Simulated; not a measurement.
# GeNH₂+ (quintet): correlated methods under varied settings

Aim: run GeNH₂+ (quintet) at one geometry under a spread of methods and options, and see what each costs and gives.

Computed with an electronic-structure code, Gaussian basis. Level: the settings change from run to run.

23 further runs of the same task are left out: 2 for a known fault of the program, 9 that didn't finish, 12 set aside as unsound or not needed.

## Step 1: The system

The geometry is a PBE0/def2-TZVP stationary point (not a proven minimum) of the parent state, kept for this charge and spin. No spin-orbit coupling is included. The filled d shell of Ge may be among the frozen orbitals whatever the setting's name suggests; the logs give the count.

4 atoms, charge 1, spin multiplicity 5.

Atoms are counted from 1 here; the program's logs count them from 0.

Bond lengths: Ge1–N2 1.931 Å, Ge1–H3 1.558 Å, N2–H4 1.027 Å. Angles: N2–Ge1–H3 110.8°, Ge1–N2–H4 110.3°.

As a file:

```
Ge    0.00250    0.04461    0.32197
N    -0.07420   -0.17157   -1.59549
H     0.28443   -1.31809    1.02201
H     0.56682    0.48721   -2.05387
```

## Step 2: CCSDT/cc-pVDZ

Input file in.yaml:

```yaml
crystal:
  periodic: [false, false, false]
  atoms:
    - {symbol: Ge, position_ang: [0.002496, 0.044611, 0.321966]}
    - {symbol: N, position_ang: [-0.074202, -0.171566, -1.595492]}
    - {symbol: H, position_ang: [0.284433, -1.318092, 1.022012]}
    - {symbol: H, position_ang: [0.566824, 0.487213, -2.053874]}
basis:
  gaussian: {orbitals: cc-pVDZ}
total_charge: 1
magnetization: {spin_polarized: true, initial_magnetization: 4}
hamiltonian: {xc: {name: PBE0}}
correlation: {method: ccsdt, electrons: outside_noble_gas, diis_vectors: 1}
```

Started as:

```sh
$ dft run in.yaml --threads 1 --pin off --events-out ev --progress --plain --max-ram 2393MiB
```

The program printed, shortened:

```text
Functional definition: PBE0
  name "PBE0"
  cite "Adamo & Barone, J. Chem. Phys. 110, 6158 (1999) doi:10.1063/1.478522"
  cite "Perdew, Burke & Ernzerhof, Phys. Rev. Lett. 77, 3865 (1996) doi:10.1103/PhysRevLett.77.3865"
  parent pbe
[...]
996 factors; integrals over basis functions are off by at most 2.0e-7 eV
[...]
mean field -58016.02126722 eV, -2132.0494568987 hartree, gradient 3.5e-6 eV, S^2 6.008343; 1 other end points of the search recorded, 0 dependent functions left out
15 core orbitals not correlated: weight in the atoms' cores, before any rotation towards them, 0.997 or more for the frozen orbitals, at most 0.003 for the correlated occupied ones
reference -57973.57312287 eV, -2130.4895163662 hartree; 7, 3 occupied and 29, 33 virtual orbitals, 996 factors
second order -4.35484874 eV of doubles, -0.19785259 eV of singles
cycle   1  -5.06454916 eV  change   -5.1e-1 eV  update   6.2e-2
[...]
cycle  36  -5.42903046 eV  change   -2.0e-7 eV  update   1.0e-6
Total energy: -57979.00215333 eV, -2130.6890295556 hartree
```

Run time: 57 s. Hardware: 1 thread of Intel Xeon at 2.50GHz, shared host.

From the report: ⟨S²⟩ of the determinant 6.008 (pure quintet: 6.00); correlation -5.4290 eV; T1 0.021; largest double amplitude 0.07. The orbitals are Kohn-Sham ones, so correlation energy and T1 don't compare with those on Hartree-Fock orbitals.

## Step 3: CASSCF(10,8)/cc-pVDZ

in.yaml, as its differences from that of step 2:

```diff
@@ -10,4 +10,3 @@
 total_charge: 1
-magnetization: {spin_polarized: true, initial_magnetization: 4}
-hamiltonian: {xc: {name: PBE0}}
-correlation: {method: ccsdt, electrons: outside_noble_gas, diis_vectors: 1}
+magnetization: {spin_polarized: false, initial_magnetization: 4}
+correlation: {active_space: {window: {electrons: 10, orbitals: 8}}}
```

Launched as before.

The program printed:

```text
Functional definition: HF
  name "HF"
  cite "Fock, Z. Phys. 61, 126 (1930) doi:10.1007/BF01340294"
  parent pbe
  exchange = exact_x
  correlation = 0
551 factors; integrals over basis functions are off by at most 1.1e-3 eV
mean field evaluation 1: about -57971.1878 eV, gradient 2.0e1 eV
mean field evaluation 2: about -57971.1910 eV, gradient 2.0e1 eV
mean field evaluation 4: about -57973.4686 eV, gradient 2.9e0 eV
mean field evaluation 8: about -57973.8345 eV, gradient 1.8e-1 eV
mean field evaluation 16: about -57973.7998 eV, gradient 1.9e0 eV
mean field -57973.83548461 eV, -2130.4991579824 hartree, gradient 2.8e-6 eV, S^2 6.000000; 3 other end points of the search recorded, 0 dependent functions left out
reference -57973.83548461 eV, -2130.4991579824 hartree; 22, 18 occupied and 29, 33 virtual orbitals, 551 factors
state -57974.48350789 eV, -2130.5229723985 hartree
Total energy: -57974.48350789 eV, -2130.5229723985 hartree
```

Wall time 9.5 s (1 thread of Intel Xeon at 2.50GHz, shared host).

From the report: 448 determinants; active occupations 2.00, 2.00, 1.98, 1.00, 1.00, 1.00, 1.00, 0.02.

## Step 4: CCSDT on UHF/cc-pVDZ

Input file in.yaml:

```yaml
crystal:
  periodic: [false, false, false]
  atoms:
    - {symbol: Ge, position_ang: [0.002496, 0.044611, 0.321966]}
    - {symbol: N, position_ang: [-0.074202, -0.171566, -1.595492]}
    - {symbol: H, position_ang: [0.284433, -1.318092, 1.022012]}
    - {symbol: H, position_ang: [0.566824, 0.487213, -2.053874]}
basis:
  gaussian: {orbitals: cc-pVDZ, point_charges: [{charge: -0.50, position_ang: [3.307, 0.006, -0.142]}]}
total_charge: 1
magnetization: {spin_polarized: true, initial_magnetization: 4}
hamiltonian: {pseudopotentials: {relativity: none}}
correlation: {method: ccsdt, electrons: outside_noble_gas}
accuracy: high
scf: {lower_state_search: full}
```

The command is unchanged.

The program printed, shortened:

```text
Functional definition: HF
  name "HF"
  cite "Fock, Z. Phys. 61, 126 (1930) doi:10.1007/BF01340294"
  parent pbe
[...]
1069 factors; integrals over basis functions are off by at most 4.4e-9 eV
[...]
mean field -57976.11623274 eV, -2130.5829739300 hartree, gradient 1.9e-8 eV, S^2 6.020827; 8 other end points of the search recorded, 0 dependent functions left out
determinant -57976.11623274 eV, -2130.5829739300 hartree, with singles and doubles -57981.06230168 eV, -2130.7647386110 hartree
determinant -57972.73533639 eV, -2130.4587282808 hartree, with singles and doubles -57977.85701238 eV, -2130.6469464019 hartree
15 core orbitals not correlated: weight in the atoms' cores, before any rotation towards them, 0.996 or more for the frozen orbitals, at most 0.003 for the correlated occupied ones
reference -57976.11623274 eV, -2130.5829739300 hartree; 7, 3 occupied and 29, 33 virtual orbitals, 1069 factors
second order -4.03841258 eV of doubles, -0.00000000 eV of singles
cycle   1  -4.65875904 eV  change   -6.2e-1 eV  update   6.5e-2
[...]
cycle  30  -5.07668393 eV  change   5.6e-10 eV  update  7.1e-10
Total energy: -57981.19291666 eV, -2130.7695386233 hartree
```

It took 63 s on 1 thread of Intel Xeon at 2.50GHz, shared host; peak memory 0.3 GiB.

From the report: ⟨S²⟩ of the determinant 6.021 (pure quintet: 6.00); correlation -5.0767 eV; T1 0.027; largest double amplitude 0.07.

## Step 5: CCSDT(Q)/B on UHF/6-31G

Input file in.yaml:

```yaml
crystal:
  periodic: [false, false, false]
  atoms:
    - {symbol: Ge, position_ang: [0.002496, 0.044611, 0.321966]}
    - {symbol: N, position_ang: [-0.074202, -0.171566, -1.595492]}
    - {symbol: H, position_ang: [0.284433, -1.318092, 1.022012]}
    - {symbol: H, position_ang: [0.566824, 0.487213, -2.053874]}
basis:
  gaussian: {orbitals: 6-31G}
total_charge: 1
magnetization: {spin_polarized: true, initial_magnetization: 4}
correlation: {method: ccsdt_q_b, electrons: outside_noble_gas}
output: {forces: true}
```

Same command.

The program printed, shortened:

```text
Functional definition: HF
  name "HF"
  cite "Fock, Z. Phys. 61, 126 (1930) doi:10.1007/BF01340294"
  parent pbe
[...]
768 factors; integrals over basis functions are off by at most 6.4e-8 eV
[...]
mean field -57965.07630876 eV, -2130.1772642071 hartree, gradient 1.6e-6 eV, S^2 6.017325; 2 other end points of the search recorded, 0 dependent functions left out
15 core orbitals not correlated: weight in the atoms' cores, before any rotation towards them, 0.992 or more for the frozen orbitals, at most 0.005 for the correlated occupied ones
reference -57965.07630876 eV, -2130.1772642071 hartree; 7, 3 occupied and 20, 24 virtual orbitals, 768 factors
second order -2.22385461 eV of doubles, -0.00000000 eV of singles
cycle   1  -2.62391007 eV  change   -4.0e-1 eV  update   5.7e-2
[...]
cycle  17  -2.92596148 eV  change    2.1e-7 eV  update   6.7e-7
perturbative correction -0.00305529 eV, -0.0001122798 hartree
[...]
Total energy: -57968.00532553 eV, -2130.2849035880 hartree
Atom 0 at     0.002496     0.044611     0.321966 Å, force    -0.681534     0.155227     3.993278 eV/Å
Atom 1 at    -0.074202    -0.171566    -1.595492 Å, force     0.278962     0.376362    -2.160265 eV/Å
Atom 2 at     0.284433    -1.318092     1.022012 Å, force     0.199072    -0.309303     0.036433 eV/Å
Atom 3 at     0.566824     0.487213    -2.053874 Å, force     0.203500    -0.222286    -1.869446 eV/Å
Dipole moment:     0.177616     0.100546    -0.631819 e Å
```

It took 1.9 min on 1 thread of Intel Xeon at 2.50GHz, shared host; peak memory 0.54 GiB.

From the report: ⟨S²⟩ of the determinant 6.017 (pure quintet: 6.00); correlation -2.9290 eV; T1 0.017; largest double amplitude 0.06.

## Step 6: All runs side by side

Where basis and cores are those of an earlier UCCSDT(Q)/cc-pVDZ run (-57979.1557 eV), and the state is the same kind, the miss against it is given.

| level | correlated | functions | energy (eV) | from UCCSDT(Q) (meV) | time |
| --- | --- | --- | --- | --- | --- |
| CCSDT/cc-pVDZ (on PBE0 orbitals) | outside noble gas | 51 | -57979.0022 | 153.6 | 57 s |
| CASSCF(10,8)/cc-pVDZ |  | 51 | -57974.4835 | 4672.2 | 9.5 s |
| CCSDT on UHF/cc-pVDZ (beside a point charge) | outside noble gas | 51 | -57981.1929 |  | 63 s |
| CCSDT(Q)/B on UHF/6-31G | outside noble gas | 42 | -57968.0053 |  | 1.9 min |

## Step 7: What came out

```
quantity                             value
    runs                                 4
quickest       CASSCF(10,8)/cc-pVDZ, 9.5 s
 slowest  CCSDT(Q)/B on UHF/6-31G, 1.9 min
```

What this shows: Total energies in different bases, with other cores or another treatment of relativity can't be set against each other. CCSDT(Q)/B on UHF/6-31G took 12 times as long as CASSCF(10,8)/cc-pVDZ; the jobs differ in more than the method. Hartree-Fock, CASSCF and CASCI lack dynamic correlation by design. Cores frozen from Kohn-Sham orbitals shift the total energy.
